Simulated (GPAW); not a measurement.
Runs of GPAW 26.7.0 on InCu. It takes space group P6_3/mmc (No. 194, hexagonal). Conventional cell: a = 4.177 Å, b = 4.177 Å, c = 4.936 Å, α = 90.00°, β = 90.00°, γ = 120.00°. In (site symmetry -6m2) is surrounded by 6 Cu at 2.71 Å. Around Cu (site symmetry -3m) lie 2 Cu at 2.47 Å and 6 In at 2.71 Å. The cell comes from a database or a generator and needn't be the stable form of this composition.

```tsv
task	level	potentials or basis	cell	k mesh	band path	band points	optimizer	fmax	max steps	gap on the mesh (eV)	pressure (GPa)	relaxed volume (Å³/atom)
band structure	LDA	the program's PAW data sets (release 1.2.1) made for this functional, pw	as given	6 × 6 × 5	GMKGALHA,LM,KH	60	-	-	-	-	-5.1	-
relaxation of cell and atoms	PBEsol+D3(BJ)	PAW data sets generated in the run's folder for this functional, pw	relaxed	5 × 5 × 4	-	-	BFGS	0.02 eV/Å	60	none	-0.1	17.50
relaxation of cell and atoms	PBEsol+D4	PAW data sets generated in the run's folder for this functional, pw	relaxed	5 × 5 × 4	-	-	BFGS	0.02 eV/Å	60	none	-0.1	(b)
single point	PBEsol	PAW data sets generated in the run's folder for this functional, pw	as given	7 × 7 × 6	-	-	-	-	-	none	-1.8	-
relaxation of cell and atoms	PBEsol+D3	PAW data sets generated in the run's folder for this functional, pw	relaxed	5 × 5 × 4	-	-	BFGS	0.02 eV/Å	60	none	-0.1	(a)
relaxation of cell and atoms	PBEsol+D3(BJ)+ATM	PAW data sets generated in the run's folder for this functional, pw	relaxed	5 × 5 × 4	-	-	BFGS	0.02 eV/Å	60	none	-0.1	17.63
band structure	PBEsol	PAW data sets generated in the run's folder for this functional, pw	as given	6 × 6 × 5	GMKGALHA,LM,KH	60	-	-	-	-	-1.7	-
relaxation of cell and atoms	PBEsol	PAW data sets generated in the run's folder for this functional, pw	relaxed	5 × 5 × 4	-	-	BFGS	0.02 eV/Å	60	none	0.0	(c)
```

Alike in all rows: no spin polarisation; cutoff (eV) 600; smearing fermi-dirac 0.05 eV.

Problem. Estimate the missing entries.

Solution. (a) 17.53; (b) 17.84; (c) 18.28.

Caveats: with these Cu and Au data sets, volumes or pressures lay over 1.5 % or 2 GPa off other programs in two to four cells of ten; the real-space grid changes only in steps as the cell moves (some runs); pairwise dispersion overbinds metals, which lowers pressure and volume (some runs).

A k mesh can miss the band edges, and the runs leave out spin-orbit coupling on In.

A gap of «none» marks a metal or a gap under the smearing width.

Not every run made on this cell is shown here.

Time and hardware: 8 timed runs behind this (inputs of 4 atoms) needed 1.7 to 6.4 min of wall time each (median 5.7 min), on one thread of various AMD EPYC, Arm Neoverse and Intel Xeon processors. Of these: PBEsol single point, 1.7 min; PBEsol band structure, 2.9 min; PBEsol+D3(BJ) cell relaxation, 5.1 min; LDA band structure, 6 min; PBEsol+D4 cell relaxation, 6.1 min; PBEsol cell relaxation, 6.4 min. Each time covers all that its run computed. The hosts were shared with other jobs.
